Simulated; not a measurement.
# A point defect in Si: S on a Si site

A defect calculation: S on a Si site in Si, supercell of 32 sites, in the charges +2, +1, 0.

Method: DFT LDA, scalar-relativistic, plane waves, PAW.

### Step 1. The structure to begin with

The structure is cubic, space group Fd-3m (No. 227). Conventional cell: a = 5.444 Å, b = 5.444 Å, c = 5.444 Å, α = 90.00°, β = 90.00°, γ = 90.00°. Around Si (site symmetry -43m) lie 4 Si at 2.36 Å.

Coordinates:

```
Si
1.0
     0.00000    2.72185    2.72185
     2.72185    0.00000    2.72185
     2.72185    2.72185    0.00000
Si
2
Direct
  0.75000 0.75000 0.75000
  0.50000 0.50000 0.50000
```

The structure comes from the Materials Project (structure only).

### Step 2. Probe: one point at the start

File input.yaml:

```yaml
crystal:
  lattice:
    - [0.0, 2.72185119, 2.72185119]
    - [2.72185119, 0.0, 2.72185119]
    - [2.72185119, 2.72185119, 0.0]
  atoms:
    - { symbol: Si, position: [0.75, 0.75, 0.75] }
    - { symbol: Si, position: [0.5, 0.5, 0.5] }
basis:
  ecutwfc: 420
kpoints:
  mp_grid: { grid: [6, 6, 6] }
hamiltonian:
  xc: lda
scf:
  occupations: { method: gaussian, width: 0.1 }
output:
  forces: true
  stress: true
  eigenvalues: true
```

Launch:

```sh
$ dft run input.yaml --threads 4 --pin off --max-ram 8192MiB --backend cpu --events-out ev --progress --plain --runs-dir out
```

The program printed (excerpt; [...] marks lines left out):

```text
[...]
SCF converged after 6 iterations
Free energy (F): -1217.264650 eV
[...]
E sigma→0 (E₀):  -1217.264650 eV
Entropy (-TS):   -0.000000 eV (-0.000 meV/atom)
Fermi energy:    6.284612 eV
[...]
--- Forces (eV/Å), atoms counted from 1 ---
  atom   1  Si    -0.00000000    -0.00000000    -0.00000000
  atom   2  Si    -0.00000000    -0.00000000     0.00000000
[...]
--- Stress (GPa, compression-positive) ---
       -2.059014      -0.000000       0.000000
        0.000000      -2.059014       0.000000
        0.000000      -0.000000      -2.059014
  P = ⅓ Tr σ = -2.0590 GPa (-20.590 kbar)
--- Band table (eV; the first three rows and the last of 16) ---
  k-point 0: bands = ["-5.9335", "5.9849", "5.9849", "5.9849", "8.5038", "8.5038", "8.5038", "9.0834"]
[...]
```

Run time: 0.8 s. Hardware: 4 threads of Arm Neoverse V1, shared host; peak memory 0.25 GiB.

The probe gives pressure -2.1 GPa, largest force 0.00 eV/Å, gap on this mesh 0.61 eV. The gap decides the next run's mesh: 8×8×8 points and a smearing of 0.02 eV.

### Step 3. The relaxation

Edit input.yaml of step 2 so:

```diff
@@ -11,3 +11,3 @@
 kpoints:
-  mp_grid: { grid: [6, 6, 6] }
+  mp_grid: { grid: [8, 8, 8] }
 hamiltonian:
@@ -15,3 +15,3 @@
 scf:
-  occupations: { method: gaussian, width: 0.1 }
+  occupations: { method: gaussian, width: 0.02 }
 output:
@@ -20 +20,6 @@
   eigenvalues: true
+relax:
+  adjacent_minimum: "off"
+  f_tol: 0.005
+  max_steps: 80
+  cell: { stress_tol: 0.05 }
```

Launch:

```sh
$ dft run input.yaml --threads 4 --pin off --max-ram 8192MiB --backend cpu --events-out ev --progress --plain --runs-dir out
```

The program printed:

```text
Warning: RAYON_NUM_THREADS=4 ignored (pool sized by the plan → 4); use --threads N
Engine: dft, aarch64-unknown-linux-gnu
Pseudopotentials: kind: paw
Pseudopotential: Si, paw, valence charge 4, recommended cutoff 420 eV (normal), Si.paw
Functional definition: SPW92
  exchange = slater_x
  correlation = pw_c
Crystal: 2 atoms, lattice volume = 40.330 Å³
Basis set: ecut = 420 eV, 749 PW (Γ)
Bands: 8, of which v1, the nominal top of the filled ones, is band 4 counted from 1 (3 counted from 0)
Symmetry: 48 space group operations
Space group: Fd-3m (ITA 227), of the structure as read, at distance tolerance 3.4e-5 Å
k-points: 29 of 512
Non-local potential: Si, projectors of the file, l = 0: 2, l = 1: 2, l = 2: 2
PAW form: soft (Blöchl's): semilocal exchange-correlation on the pseudo side does not see the compensation charge
PAW frozen core: Si, regenerated for the run's functional, and the local potential with it (the file was generated under x = pbe(κ = 0.804, μ = 0.2195149727645171), c = pbe(β = 0.06672455060314922))
PAW one-centre angular grid: Si, 110 points (default); XC on 64 Gauss nodes
Initial density: superposition of atomic densities (neutral atoms: chi_scale 0, normalization atom), corrected by the library's trained network
Initial wavefunctions: pseudopotential atomic-orbital guess
Functional: x = slater, c = lda
SCF iter   1: F=—  HF=-1217.286885 eV  |F-HF|=—  |Δ(HF+E_count)|=         —  Δρ=4.26e-3  dr2=4.35e-3  ethr=1.77e-3  ⟨swp⟩=6.2  Hψ=2110  notcnv=0
preconditioner: auto → none  [insulator: Δε(μ)=0.531 eV  Ē_g=9.377 eV  σ=0.020 eV  W_gap=1.00  n_scr=8 (ndim 8)  ℏωp=16.5 eV  f_vac=0.000  D(μ)=0.00/eV (n_scr^D=0)  ε∞_Penn≈4.1]
SCF iter   2: F=—  HF=-1217.286362 eV  |F-HF|=—  |Δ(HF+E_count)|=   5.23e-4  Δρ=1.97e-3  dr2=9.21e-4  ethr=5.44e-5  ⟨swp⟩=2.1  Hψ=541  notcnv=0
SCF iter   3: F=—  HF=-1217.286196 eV  |F-HF|=—  |Δ(HF+E_count)|=   1.66e-4  Δρ=8.31e-5  dr2=2.71e-6  ethr=1.15e-5  ⟨swp⟩=1.2  Hψ=244  notcnv=0
SCF iter   4: F=—  HF=-1217.286199 eV  |F-HF|=—  |Δ(HF+E_count)|=   3.19e-6  Δρ=2.88e-5  dr2=3.78e-7  ethr=3.39e-8  ⟨swp⟩=2.1  Hψ=348  notcnv=0
iter 5 did not close the SCF: its close was put off for the readings that it lacked (scf_convergence_deferred on its scf_iter line)
SCF iter   5: F=-1217.286199 eV  HF=-1217.286199 eV  |F-HF|=8.46e-9  |Δ(HF+E_count)|=   1.39e-7  Δρ=8.08e-6  dr2=1.96e-8  ethr=4.72e-9  ⟨swp⟩=2.0  Hψ=348  notcnv=0
SCF iter   6: F=-1217.286199 eV  HF=-1217.286199 eV  |F-HF|=7.05e-12  |Δ(HF+E_count)|=   5.95e-9  Δρ=2.17e-7  dr2=1.47e-11  ethr=2.45e-10  ⟨swp⟩=2.0  Hψ=817  notcnv=0
SCF 1 converged in 6 iterations: F = -1217.286199 eV  dr2 = 1.47e-11
relax step   1: F+E_penalty+E_count = -1217.28619870 eV  Δ(F+E_penalty+E_count) = +0.000e0 eV  max|allowed force component| = 4.163e-17 eV/Å  Δτ_max = 0.0000 Å  P = -2.114 GPa  Ω = 40.330 Å³  (6 SCF iters, dr2 threshold 1.00e-7 eV, accepted)
[... 10 lines left out ...]
relax step   2: F+E_penalty+E_count = -1217.29218534 eV  Δ(F+E_penalty+E_count) = -5.987e-3 eV  max|allowed force component| = 3.469e-17 eV/Å  Δτ_max = 0.0000 Å  P = -0.518 GPa  Ω = 39.630 Å³  energy of the carried Pulay correction = +1.885e-4 eV  (4 SCF iters, dr2 threshold 2.00e-7 eV, accepted)
[... 16 lines left out ...]
relax step   4: F+E_penalty+E_count = -1217.29235526 eV  Δ(F+E_penalty+E_count) = +2.374e-4 eV  max|allowed force component| = 1.087e-16 eV/Å  Δτ_max = 0.0000 Å  P = +0.012 GPa  Ω = 39.408 Å³  stress off target by 1.16e-2 GPa  SCF on the basis re-selected at this cell (its energy is not comparable with the rows above)  (4 SCF iters)
[... 1 line left out ...]
SCF converged after 4 iterations
Free energy (F): -1217.292355 eV
Harris-Foulkes:  -1217.292355 eV  (|F-HF|=6.82e-13)
Internal energy: -1217.292355 eV  (E = F + TS)
E sigma→0 (E₀):  -1217.292355 eV
Fermi energy:    6.465677 eV
--- Per-component energies (eV) ---
  E_band       = 8.809584
  E_kinetic    = 81.489061
  E_local      = -55.931839  (includes V_loc(G=0)·N_el)
  E_nonlocal   = 54.261932
  E_hartree    = 14.698963
  E_xc         = -109.860479
  E_vxc        = -94.576196  (∫ρ·V_xc dr)
  E_paw        = -972.370245  (= ΣΔE_a)
  E_vpaw       = -5.831314  (= ΣTr[D̂ρ^β])
  E_aug_tail   = 0.000011  (compensation charges beyond the density's cutoff)
  E_ewald      = -229.748422
  E_core_change = 0.168661  (= ΣΔE_core)
  E_smearing   = -0.000000  (= −TS)
  E_closure    = 0.000000  (closes the sum)
  Σ components = -1217.292355   (vs F -1217.292355, Δ=0.00e0)
--- Forces (eV/Å), atoms counted from 1 ---
  atom   1  Si     0.00000000     0.00000000     0.00000000
  atom   2  Si    -0.00000000    -0.00000000    -0.00000000
  max |Σ_I F_I| component: 3.70e-17 eV/Å
--- Stress (GPa, compression-positive) ---
        0.011641       0.000000       0.000000
        0.000000       0.011641       0.000000
       -0.000000      -0.000000       0.011641
  P = ⅓ Tr σ = 0.0116 GPa (0.116 kbar)
--- Band table (eV; the first three rows and the last of 29) ---
  k-point 0: bands = ["-5.8542", "6.2205", "6.2205", "6.2205", "8.7527", "8.7527", "8.7527", "9.5835"]
  k-point 1: bands = ["-5.6472", "4.6002", "5.9264", "5.9264", "8.6827", "9.1830", "9.1830", "10.9249"]
  k-point 2: bands = ["-5.0428", "2.2444", "5.4511", "5.4511", "8.1950", "9.6980", "9.6980", "13.1023"]
  k-point 28: bands = ["-1.4793", "-1.4793", "2.2757", "2.2757", "10.4031", "10.4031", "11.1977", "11.1977"]
--- Relaxed structure (3 steps of the walk, 3 accepted, 1 SCFs on fresh bases) ---
  F+E_penalty+E_count = -1217.29235526 eV   max|allowed force component| = 1.087e-16 eV/Å   (the final SCF, on the basis selected at the relaxed cell)
  cell:  # Å, volume = 39.4085 Å³
    - [3.073146257340153e-34, 2.700971142589445, 2.700971142589445]
    - [2.700971142589445, 5.09537203289559e-35, 2.700971142589445]
    - [2.700971142589445, 2.700971142589445, 1.5445346474714759e-34]
  atoms:
    - { symbol: Si, position: [0.7500000000000001, 0.7500000000000001, 0.7500000000000001] }
    - { symbol: Si, position: [0.5000000000000001, 0.5000000000000001, 0.5000000000000001] }
```

It took 1.1 s on 4 threads of Arm Neoverse V1, shared host; peak memory 0.28 GiB.

The steps of the relaxation:

| step | E - E(step 1) (eV/cell) | largest force component (eV/Å) | pressure (GPa) | volume (Å³) |
| --- | --- | --- | --- | --- |
| 1 | 0.0000 | 0.0000 | -2.11 | 40.33 |
| 2 | -0.0060 | 0.0000 | -0.52 | 39.63 |
| 3 | -0.0064 | 0.0000 | 0.02 | 39.41 |
| 4 | -0.0062 | 0.0000 | 0.01 | 39.41 |

Step 1 is the start. Step 4 repeats the geometry before it on a plane-wave basis chosen anew for that cell, so its energy need not be comparable with the rows above.

Lengths and angles in the start's conventional setting:

|  | before | after | change |
| --- | --- | --- | --- |
| a (Å) | 5.444 | 5.402 | -0.8 % |
| b (Å) | 5.444 | 5.402 | -0.8 % |
| c (Å) | 5.444 | 5.402 | -0.8 % |
| volume (Å³/atom) | 20.16 | 19.70 | -2.3 % |
| shortest distance (Å) | 2.357 | 2.339 | -0.8 % |
| space group (0.01 Å) | Fd-3m | Fd-3m | same |

Forces and stress were held to the start's 48 operations: a distortion of lower symmetry was not tested.

### Step 4. Relaxation repeated

File input.yaml:

```yaml
crystal:
  lattice:
    - [0.0, 2.7009711426, 2.7009711426]
    - [2.7009711426, 0.0, 2.7009711426]
    - [2.7009711426, 2.7009711426, 0.0]
  atoms:
    - { symbol: Si, position: [0.75, 0.75, 0.75] }
    - { symbol: Si, position: [0.5, 0.5, 0.5] }
basis:
  ecutwfc: 420
kpoints:
  mp_grid: { grid: [12, 12, 12] }
hamiltonian:
  xc: lda
scf:
  occupations: { method: gaussian, width: 0.02 }
output:
  forces: true
  stress: true
  eigenvalues: true
  write_density: true
  write_potential: true
  elf: true
  volumetric_format: npy
relax:
  adjacent_minimum: "off"
  f_tol: 0.005
  max_steps: 80
  cell: { stress_tol: 0.05 }
```

Launch:

```sh
$ dft run input.yaml --threads 4 --pin off --max-ram 8192MiB --backend cpu --events-out ev --progress --plain --runs-dir out
```

The program printed (excerpt; [...] marks lines left out):

```text
Warning: RAYON_NUM_THREADS=4 ignored (pool sized by the plan → 4); use --threads N
[...]
Pseudopotentials: kind: paw
Pseudopotential: Si, paw, valence charge 4, recommended cutoff 420 eV (normal), Si.paw
Functional definition: SPW92
[...]
Crystal: 2 atoms, lattice volume = 39.408 Å³
Basis set: ecut = 420 eV, 749 PW (Γ)
Bands: 8, of which v1, the nominal top of the filled ones, is band 4 counted from 1 (3 counted from 0)
Symmetry: 48 space group operations
[...]
--- Relaxed structure (1 steps of the walk, 1 accepted, 1 SCFs on fresh bases) ---
  F+E_penalty+E_count = -1217.29656280 eV   max|allowed force component| = 1.850e-17 eV/Å   (the final SCF, on the basis selected at the relaxed cell)
  cell:  # Å, volume = 39.4085 Å³
    - [0.0, 2.7009711426, 2.7009711426]
    - [2.7009711426, 0.0, 2.7009711426]
    - [2.7009711426, 2.7009711426, 0.0]
  atoms:
    - { symbol: Si, position: [0.75, 0.75, 0.75] }
    - { symbol: Si, position: [0.5, 0.5, 0.5] }
```

It took 1.2 s on 4 threads of Arm Neoverse V1, shared host; peak memory 0.31 GiB.

Relaxation path:

| step | E - E(step 1) (eV/cell) | largest force component (eV/Å) | pressure (GPa) | volume (Å³) |
| --- | --- | --- | --- | --- |
| 1 | 0.0000 | 0.0000 | 0.00 | 39.41 |
| 2 | 0.0000 | 0.0000 | 0.00 | 39.41 |

Step 1 is the start. Step 2 repeats the geometry before it on a plane-wave basis chosen anew for that cell, so its energy need not be comparable with the rows above.

Lengths and angles in the start's conventional setting:

|  | before | after | change |
| --- | --- | --- | --- |
| a (Å) | 5.402 | 5.402 | 0.0 % |
| b (Å) | 5.402 | 5.402 | 0.0 % |
| c (Å) | 5.402 | 5.402 | 0.0 % |
| volume (Å³/atom) | 19.70 | 19.70 | 0.0 % |
| shortest distance (Å) | 2.339 | 2.339 | 0.0 % |
| space group (0.01 Å) | Fd-3m | Fd-3m | same |

The run keeps the 48 symmetry operations of the start, so it could not have lowered the symmetry.

Axes a, b and c in the maps are those of this run's conventional cell (a, b, c = 5.402, 5.402, 5.402 Å).

Density in a lattice plane of the grid's cell (edges 5.40 and 5.40 Å, at 0.000 of the third edge), which holds Si.

Ten even steps from ' ' (0.02 e/Å³) to '@' (0.40 e/Å³):
```
        ..::--**%%@@##==::==##@@%%**--::..      
        ..::--++%%@@@@%%##%%@@@@%%++--::..      
  ......::::--++##%%@@@@@@@@@@%%##++--::::......
::::::::::----==++**************++==----::::::::
------------------------------------------------
********++==----::::::::::::::::::----==++******
@@@@@@%%##++--::::......  ......::::--++##%%@@@@
##%%@@@@%%++--::..              ..::--++%%@@@@%%
::==##@@%%**--::..              ..::--**%%@@##==
  ::++%%%%**--::..              ..::--**%%%%++::
::==##@@%%**--::..              ..::--**%%@@##==
##%%@@@@%%++--::..              ..::--++%%@@@@%%
@@@@@@%%##++--::::......  ......::::--++##%%@@@@
********++==----::::::::::::::::::----==++******
------------------------------------------------
::::::::::----==++**************++==----::::::::
  ......::::--++##%%@@@@@@@@@@%%##++--::::......
        ..::--++%%@@@@%%##%%@@@@%%++--::..      
        ..::--**%%@@##==::==##@@%%**--::..      
        ..::--**%%%%++::  ::++%%%%**--::..      
```
Columns run along the first of these edges and rows up along the second, over one cell in 24 and 20 even steps from the bottom left corner. Atoms in the plane (fractional): Si at (0.00, 0.50), Si at (0.50, 0.00).

ELF in the same plane.

Ten even steps from '0' (0.02) to '9' (0.79):
```
000013688753335788631000
000124689975457998642100
111234689998789998643211
333445678988788987654433
566666566666566666566666
788987654433333445678988
789998643211111234689998
457998642100000124689975
335788631000000013688753
643687531000000013578634
335788631000000013688753
457998642100000124689975
789998643211111234689998
788987654433333445678988
566666566666566666566666
333445678988788987654433
111234689998789998643211
000124689975457998642100
000013688753335788631000
000013578634643687531000
```
Columns run along the first of these edges and rows up along the second, over one cell in 24 and 20 even steps from the bottom left corner. Atoms in the plane (fractional): Si at (0.00, 0.50), Si at (0.50, 0.00).

Both are smooth fields of the valence electrons: close to the nuclei they are not physical.

Maxima of ELF outside the ion cores: 0.95 on the Si–Si line, 1.0 Å from Si.

### Step 5. Changing settings: symmetry.detect false, scf.algorithm density_mixing

Edit input.yaml of step 4 so:

```diff
@@ -8,2 +8,3 @@
     - { symbol: Si, position: [0.5, 0.5, 0.5] }
+  symmetry: { detect: false }
 basis:
@@ -16,10 +17,7 @@
   occupations: { method: gaussian, width: 0.02 }
+  algorithm: density_mixing
 output:
   forces: true
+  eigenvalues: true
   stress: true
-  eigenvalues: true
-  write_density: true
-  write_potential: true
-  elf: true
-  volumetric_format: npy
 relax:
```

Launch:

```sh
$ dft run input.yaml --threads 4 --pin off --max-ram 8192MiB --backend cpu --events-out ev --progress --plain --runs-dir out
```

The program printed (excerpt; [...] marks lines left out):

```text
Warning: RAYON_NUM_THREADS=4 ignored (pool sized by the plan → 4); use --threads N
the start keeps a symmetry that the run doesn't impose, so 2 atoms are moved at random by 1.00e-2 Å, to let the relaxation leave a saddle point. relax.escape_saddle: false keeps them in place
[...]
Pseudopotentials: kind: paw
Pseudopotential: Si, paw, valence charge 4, recommended cutoff 420 eV (normal), Si.paw
Functional definition: SPW92
[...]
Crystal: 2 atoms, lattice volume = 39.408 Å³
Basis set: ecut = 420 eV, 749 PW (Γ)
[...]
WARN: the relaxation ended near the 48 symmetry operations of its rattled start. A stable structure does so, and so can a saddle point along a move or strain that wasn't checked. `relax.random_displacement` or `relax.escape_saddle: true` tries the moves, and a distorted `crystal.lattice` a strain
[...]
--- Relaxed structure (3 steps of the walk, 3 accepted, 1 SCFs on fresh bases) ---
  F+E_penalty+E_count = -1217.29656234 eV   max|allowed force component| = 6.382e-4 eV/Å   (the final SCF, on the basis selected at the relaxed cell)
  cell:  # Å, volume = 39.4097 Å³
    - [0.0001722933004891414, 2.701039886632067, 2.701007236965847]
    - [2.7011118208289697, 6.344885390569357e-5, 2.7011160814124304]
    - [2.701030828051111, 2.7010677383007917, 0.00014444163176440515]
  atoms:
    - { symbol: Si, position: [0.7498669611170323, 0.7505409624184618, 0.749961074949117] }
    - { symbol: Si, position: [0.49986531377165616, 0.5005495782790315, 0.49997340978323845] }
```

Run time: 36 s. Hardware: 4 threads of Arm Neoverse V1, shared host; peak memory 0.74 GiB.

```tsv
run	ending	energy change	pressure (GPa)	gap (eV)	force (eV/Å)	cycles	time
step 4	converged	0	0.0	0.44	0.00	-	1.2 s
variant	converged	0.0 meV/atom	0.0	0.44	0.00	-	36 s
```

Same state: the changed use of symmetry and solver leaves the energy within 0.5 meV/atom.

### Step 6. Seeking the band edges of the host

Edit input.yaml of step 4 so:

```diff
@@ -10,4 +10,6 @@
   ecutwfc: 420
+  xc_grid: 2
 kpoints:
   mp_grid: { grid: [12, 12, 12] }
+  band_path: { path: [VBM, CBM], npoints: 2 }
 hamiltonian:
@@ -20,10 +22 @@
   eigenvalues: true
-  write_density: true
-  write_potential: true
-  elf: true
-  volumetric_format: npy
-relax:
-  adjacent_minimum: "off"
-  f_tol: 0.005
-  max_steps: 80
-  cell: { stress_tol: 0.05 }
```

Launch:

```sh
$ dft run input.yaml --threads 4 --pin off --max-ram 8192MiB --backend cpu --events-out ev --progress --plain --runs-dir out
```

The program printed (excerpt; [...] marks lines left out):

```text
[...]
SCF converged after 6 iterations
Free energy (F): -1217.296563 eV
[...]
E sigma→0 (E₀):  -1217.296563 eV
Fermi energy:    6.440234 eV
[...]
--- Forces (eV/Å), atoms counted from 1 ---
  atom   1  Si     0.00000000     0.00000000    -0.00000000
  atom   2  Si    -0.00000000    -0.00000000    -0.00000000
[...]
--- Stress (GPa, compression-positive) ---
        0.003450       0.000000      -0.000000
        0.000000       0.003450       0.000000
        0.000000      -0.000000       0.003450
  P = ⅓ Tr σ = 0.0034 GPa (0.034 kbar)
--- Band table (eV; the first three rows and the last of 72) ---
  k-point 0: bands = ["-5.8556", "6.2187", "6.2187", "6.2187", "8.7517", "8.7517", "8.7517", "9.5817"]
[...]
```

It took 1.8 s on 4 threads of Arm Neoverse V1, shared host; peak memory 0.29 GiB.

bands.tsv puts the valence top at k = (0.000, 0.000, 0.000) and the conduction bottom at (0.000, 0.422, 0.422) (fractions of the reciprocal vectors), 0.443 eV apart.

[end of part 1 of 3]
